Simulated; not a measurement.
**BClH₄O₂Si: one molecule under many settings**

Aim: run BClH₄O₂Si under a spread of inputs, and see what each costs and gives.

Computed with an electronic-structure code, Gaussian basis. Level: the settings change from run to run.

### 1 The geometry

An earlier PBE0-D4 in a triple-zeta def2 set relaxation fixed the geometry.

SMILES `OB(Cl)O[SiH3]`, 9 atoms, charge 0, spin multiplicity 1.

Atoms are counted from 1 here; the program's logs count them from 0.

Bond lengths: O1–B2 1.356 Å, O1–H6 0.960 Å, B2–Cl3 1.775 Å, B2–O4 1.343 Å, O4–Si5 1.659 Å, Si5–H7 1.480 Å, Si5–H8 1.483 Å, Si5–H9 1.483 Å. Angles: B2–O1–H6 113.7°, O1–B2–Cl3 120.2°, O1–B2–O4 120.7°, Cl3–B2–O4 119.1°, B2–O4–Si5 131.7°, O4–Si5–H7 106.2°, O4–Si5–H8 110.0°, O4–Si5–H9 110.0°, H7–Si5–H8 110.2°, H7–Si5–H9 110.3°, H8–Si5–H9 110.1°.

Coordinates:

```tsv
atom	x (Å)	y (Å)	z (Å)
O1	-1.48884	0.49111	0.72310
B2	-0.23005	0.99320	0.68603
Cl3	0.15074	2.51062	1.52486
O4	0.74452	0.35472	0.01787
Si5	0.74101	-1.05442	-0.85805
H6	-2.10390	1.02757	1.22808
H7	2.12618	-1.24295	-1.34407
H8	-0.19332	-0.93644	-2.00372
H9	0.34216	-2.18972	0.00879
```

### 2 CCSD/def2-TZVP

This run has atoms shaken by 0.03 Å.

in.yaml

```yaml
crystal:
  periodic: [false, false, false]
  atoms:
    - {symbol: O, position_ang: [-1.474777, 0.533058, 0.695253]}
    - {symbol: B, position_ang: [-0.282995, 1.029925, 0.723195]}
    - {symbol: Cl, position_ang: [0.148008, 2.503565, 1.544243]}
    - {symbol: O, position_ang: [0.721478, 0.357306, 0.039402]}
    - {symbol: Si, position_ang: [0.722807, -1.061012, -0.865193]}
    - {symbol: H, position_ang: [-2.188426, 0.994549, 1.225101]}
    - {symbol: H, position_ang: [2.147568, -1.241474, -1.358291]}
    - {symbol: H, position_ang: [-0.235952, -0.951683, -2.023540]}
    - {symbol: H, position_ang: [0.386930, -2.186387, -0.005819]}
basis:
  gaussian: {orbitals: def2-TZVP}
hamiltonian: {xc: {name: HF}}
correlation: {method: ccsd}
```

Command:

```console
$ dft run in.yaml --threads 4 --pin off --events-out ev --progress --plain --max-ram 10444MiB
```

Standard output:

```text
Functional definition: HF
  name "HF"
  cite "Fock, Z. Phys. 61, 126 (1930) doi:10.1007/BF01340294"
  parent pbe
  exchange = exact_x
  correlation = 0
1242 factors; integrals over basis functions are off by at most 1.1e-3 eV
mean field evaluation 1: about -25178.7820 eV, gradient 4.6e1 eV
mean field evaluation 2: about -25179.0153 eV, gradient 4.7e1 eV
mean field evaluation 4: about -25183.1620 eV, gradient 3.6e0 eV
mean field evaluation 8: about -25183.2165 eV, gradient 3.1e-1 eV
mean field evaluation 16: about -25178.7823 eV, gradient 4.6e1 eV
mean field -25183.21680149 eV, -925.4661476572 hartree, gradient 2.6e-6 eV, S^2 0.000000; 0 other end points of the search recorded, 0 dependent functions left out
13 core orbitals not correlated: weight in the atoms' cores, before any rotation towards them, 1.000 or more for the frozen orbitals, at most 0.000 for the correlated occupied ones
reference -25183.21680149 eV, -925.4661476572 hartree; 15, 15 occupied and 163, 163 virtual orbitals, 1242 factors
second order -23.49349641 eV of doubles, -0.00000000 eV of singles
cycle   1  -23.95474874 eV  change   -4.6e-1 eV  update   1.0e-1
cycle   2  -24.53069590 eV  change   -5.8e-1 eV  update   3.0e-2
cycle   3  -24.65589193 eV  change   -1.3e-1 eV  update   1.5e-2
cycle   4  -24.64025537 eV  change    1.6e-2 eV  update   3.4e-3
cycle   5  -24.63917559 eV  change    1.1e-3 eV  update   1.5e-3
cycle   6  -24.63982346 eV  change   -6.5e-4 eV  update   4.0e-4
cycle   7  -24.63958237 eV  change    2.4e-4 eV  update   1.4e-4
cycle   8  -24.63952697 eV  change    5.5e-5 eV  update   4.3e-5
cycle   9  -24.63954607 eV  change   -1.9e-5 eV  update   1.6e-5
Total energy: -25207.85634756 eV, -926.3716342740 hartree
```

Run time: 9 s. Hardware: 4 threads of Intel Xeon Platinum 8375C at 2.90GHz, shared host; peak memory 2.2 GiB.

T1 0.012.

### 3 BLYP/pcseg-2

This run has multiplicity 3, atoms shaken by 0.03 Å, the search for lower states set to off.

in.yaml

```yaml
crystal:
  periodic: [false, false, false]
  atoms:
    - {symbol: O, position_ang: [-1.532898, 0.530566, 0.735732]}
    - {symbol: B, position_ang: [-0.239496, 0.976083, 0.666485]}
    - {symbol: Cl, position_ang: [0.122826, 2.522372, 1.545369]}
    - {symbol: O, position_ang: [0.751169, 0.364487, 0.065624]}
    - {symbol: Si, position_ang: [0.723787, -1.000347, -0.809663]}
    - {symbol: H, position_ang: [-2.099303, 1.041383, 1.255768]}
    - {symbol: H, position_ang: [2.119850, -1.283298, -1.352844]}
    - {symbol: H, position_ang: [-0.166644, -0.944115, -2.033654]}
    - {symbol: H, position_ang: [0.374345, -2.236588, -0.038896]}
basis:
  gaussian: {orbitals: pcseg-2}
magnetization: {spin_polarized: true, initial_magnetization: 2}
hamiltonian: {xc: {name: BLYP}}
scf: {lower_state_search: off}
output: {forces: true}
```

Same command.

Standard output:

```text
Functional definition: BLYP
  name "BLYP"
  cite "Becke, Phys. Rev. A 38, 3098 (1988) doi:10.1103/PhysRevA.38.3098"
  cite "Lee, Yang & Parr, Phys. Rev. B 37, 785 (1988) doi:10.1103/PhysRevB.37.785"
  parameter beta = 0.0042
  parameter a = 0.04918
  parameter b = 0.132
  parameter c = 0.2533
  parameter d = 0.349
  exchange = b88_x(beta = beta)
  correlation = lyp_c(a = a, b = b, c = c, d = d)
these checks for a lower state are left out or cut short: stability, starts, cluster_reference, orbital_swaps, neighbouring_geometries, increment
1222 factors; their error is unknown
mean field evaluation 1: about -25217.5356 eV, gradient 6.9e1 eV
mean field evaluation 2: about -25055.2652 eV, gradient 1.9e2 eV
mean field evaluation 4: about -25224.4805 eV, gradient 3.8e1 eV
mean field evaluation 8: about -25234.9437 eV, gradient 1.0e1 eV
mean field evaluation 16: about -25235.4238 eV, gradient 6.2e0 eV
mean field -25235.84051129 eV, -927.4000333229 hartree, gradient 1.3e-6 eV, S^2 2.001988; 0 other end points of the search recorded, 0 dependent functions left out
the calculation of the forces begins
reference -25235.84092389 eV, -927.4000484857 hartree; 29, 27 occupied and 185, 187 virtual orbitals, 1222 factors
Total energy: -25235.84092389 eV, -927.4000484857 hartree
Atom 0 at    -1.532898     0.530566     0.735732 Å, force     2.378719    -1.722640    -1.747839 eV/Å
Atom 1 at    -0.239496     0.976083     0.666485 Å, force    -2.413718     1.188790     0.758381 eV/Å
Atom 2 at     0.122826     2.522372     1.545369 Å, force     0.402814     0.606956     0.385597 eV/Å
Atom 3 at     0.751169     0.364487     0.065624 Å, force     1.262339     0.910529     0.484913 eV/Å
Atom 4 at     0.723787    -1.000347    -0.809663 Å, force    -0.697272    -2.599452    -1.833779 eV/Å
Atom 5 at    -2.099303     1.041383     1.255768 Å, force    -2.019286     1.657632     1.794548 eV/Å
Atom 6 at     2.119850    -1.283298    -1.352844 Å, force     0.208318    -0.149655    -0.089840 eV/Å
Atom 7 at    -0.166644    -0.944115    -2.033654 Å, force     0.441408     0.295911     0.070287 eV/Å
Atom 8 at     0.374345    -2.236588    -0.038896 Å, force     0.436678    -0.188071     0.177732 eV/Å
Dipole moment:    -0.059834     0.230646     0.208772 e Å
Checks for a lower state left out: stability, starts, cluster_reference, orbital_swaps, neighbouring_geometries, increment
```

Wall time 3.3 s (4 threads of Intel Xeon Platinum 8375C at 2.90GHz, shared host); peak memory 0.28 GiB.

Largest force 3.418 eV/Å, dipole 1.52 D, ⟨S²⟩ 2.002.

### 4 B2PLYP/cc-pVTZ-DK

Options: high accuracy.

in.yaml

```yaml
crystal:
  periodic: [false, false, false]
  atoms:
    - {symbol: O, position_ang: [-1.488844, 0.491114, 0.723104]}
    - {symbol: B, position_ang: [-0.230047, 0.993200, 0.686034]}
    - {symbol: Cl, position_ang: [0.150735, 2.510624, 1.524862]}
    - {symbol: O, position_ang: [0.744522, 0.354718, 0.017872]}
    - {symbol: Si, position_ang: [0.741010, -1.054418, -0.858048]}
    - {symbol: H, position_ang: [-2.103899, 1.027573, 1.228082]}
    - {symbol: H, position_ang: [2.126179, -1.242952, -1.344074]}
    - {symbol: H, position_ang: [-0.193316, -0.936441, -2.003719]}
    - {symbol: H, position_ang: [0.342160, -2.189717, 0.008788]}
basis:
  gaussian: {orbitals: cc-pVTZ-DK}
hamiltonian: {xc: {name: B2PLYP}}
accuracy: high
output: {forces: true}
```

Launched as before.

Standard output:

```text
Functional definition: B2PLYP
  name "B2PLYP"
  cite "Grimme, J. Chem. Phys. 124, 034108 (2006) doi:10.1063/1.2148954"
  cite "Becke, Phys. Rev. A 38, 3098 (1988) doi:10.1103/PhysRevA.38.3098"
  cite "Lee, Yang & Parr, Phys. Rev. B 37, 785 (1988) doi:10.1103/PhysRevB.37.785"
  parameter a = 0.53
  parameter c = 0.27
  exchange = (1 - a)*b88_x + a*exact_x
  correlation = (1 - c)*lyp_c + c*(mp2_os + mp2_ss)
3739 factors; integrals over basis functions are off by at most 9.5e-9 eV
mean field evaluation 1: about -25278.6517 eV, gradient 5.7e1 eV
mean field evaluation 2: about -25278.8023 eV, gradient 5.7e1 eV
mean field evaluation 4: about -25283.8426 eV, gradient 3.4e0 eV
mean field evaluation 8: about -25283.8707 eV, gradient 4.5e-1 eV
mean field evaluation 16: about -25283.8710 eV, gradient 9.0e-5 eV
mean field -25283.87099685 eV, -929.1651211109 hartree, gradient 8.1e-8 eV, S^2 0.000000; 0 other end points of the search recorded, 0 dependent functions left out
13 core orbitals not correlated: weight in the atoms' cores, before any rotation towards them, 1.000 or more for the frozen orbitals, at most 0.000 for the correlated occupied ones
reference -25283.87102592 eV, -929.1651221791 hartree; 15, 15 occupied and 186, 186 virtual orbitals, 3739 factors
second order -28.87871658 eV of doubles, -0.00000000 eV of singles
the calculation of the forces begins
Total energy: -25291.66827939 eV, -929.4516659592 hartree
Relativity: scalar
Atom 0 at    -1.488844     0.491114     0.723104 Å, force    -0.185309    -0.084882    -0.001701 eV/Å
Atom 1 at    -0.230047     0.993200     0.686034 Å, force     0.010631     0.014894     0.006089 eV/Å
Atom 2 at     0.150735     2.510624     1.524862 Å, force     0.047124     0.182856     0.100830 eV/Å
Atom 3 at     0.744522     0.354718     0.017872 Å, force     0.115898     0.167110     0.072503 eV/Å
Atom 4 at     0.741010    -1.054418    -0.858048 Å, force     0.020824    -0.362053    -0.231151 eV/Å
Atom 5 at    -2.103899     1.027573     1.228082 Å, force    -0.002143     0.003565     0.002718 eV/Å
Atom 6 at     2.126179    -1.242952    -1.344074 Å, force    -0.114818     0.011603     0.037456 eV/Å
Atom 7 at    -0.193316    -0.936441    -2.003719 Å, force     0.075240    -0.016950     0.087599 eV/Å
Atom 8 at     0.342160    -2.189717     0.008788 Å, force     0.032554     0.083857    -0.074341 eV/Å
Dipole moment:    -0.247564    -0.145008    -0.021305 e Å
```

It took 25 s on 4 threads of Intel Xeon Platinum 8375C at 2.90GHz, shared host; peak memory 1.4 GiB.

Largest force 0.430 eV/Å, dipole 1.38 D.

### 5 B97/def2-TZVP

Options: multiplicity 3, atoms shaken by 0.08 Å, a point charge of 0.50 e beside it.

in.yaml

```yaml
crystal:
  periodic: [false, false, false]
  atoms:
    - {symbol: O, position_ang: [-1.456361, 0.397713, 0.790178]}
    - {symbol: B, position_ang: [-0.153807, 1.115859, 0.698285]}
    - {symbol: Cl, position_ang: [0.159752, 2.465080, 1.624066]}
    - {symbol: O, position_ang: [0.742447, 0.362962, 0.091157]}
    - {symbol: Si, position_ang: [0.781291, -0.973349, -0.968991]}
    - {symbol: H, position_ang: [-2.031085, 1.232466, 1.235385]}
    - {symbol: H, position_ang: [2.082155, -1.142408, -1.402607]}
    - {symbol: H, position_ang: [-0.271975, -0.886155, -2.067521]}
    - {symbol: H, position_ang: [0.250766, -2.311948, -0.053215]}
basis:
  gaussian: {orbitals: def2-TZVP, point_charges: [{charge: 0.50, position_ang: [5.941, -0.989, -0.129]}]}
magnetization: {spin_polarized: true, initial_magnetization: 2}
hamiltonian: {xc: {name: B97}}
```

Launched as before.

Standard output:

```text
Functional definition: B97
  name "B97"
  cite "Becke, J. Chem. Phys. 107, 8554 (1997) doi:10.1063/1.475007"
  parameter cx = 0.1943
  parameter cx0 = 0.8094
  parameter cx1 = 0.5073
  parameter cx2 = 0.7481
  parameter css0 = 0.1737
  parameter css1 = 2.3487
  parameter css2 = -2.4868
  parameter cos0 = 0.9454
  parameter cos1 = 0.7471
  parameter cos2 = -4.5961
  exchange = spin_sum(e_x_unif_s*poly(b97_u_x, cx0, cx1, cx2)) + cx*exact_x
  correlation = spin_sum(e_c_pw_same_spin*poly(b97_u_same, css0, css1, css2))
      + integral(e_c_pw_opposite_spin*poly(b97_u_opposite, cos0, cos1, cos2))
1171 factors; their error is unknown
mean field evaluation 1: about -25216.8591 eV, gradient 5.6e1 eV
mean field evaluation 2: about -25111.9513 eV, gradient 1.6e2 eV
mean field evaluation 4: about -25225.3882 eV, gradient 2.6e1 eV
mean field evaluation 8: about -25230.7654 eV, gradient 8.8e-1 eV
mean field evaluation 16: about -25230.8687 eV, gradient 4.1e-1 eV
mean field evaluation 32: about -25229.7841 eV, gradient 9.3e0 eV
mean field -25230.95215956 eV, -927.2203897103 hartree, gradient 1.0e-5 eV, S^2 2.007956; 8 other end points of the search recorded, 0 dependent functions left out
reference -25230.95220025 eV, -927.2203912056 hartree; 29, 27 occupied and 162, 164 virtual orbitals, 1171 factors
Total energy: -25230.95220025 eV, -927.2203912056 hartree
```

Wall time 22 s (4 threads of Intel Xeon Platinum 8375C at 2.90GHz, shared host); peak memory 0.96 GiB.

⟨S²⟩ 2.008.

(Part 1 of 2 ends here.)
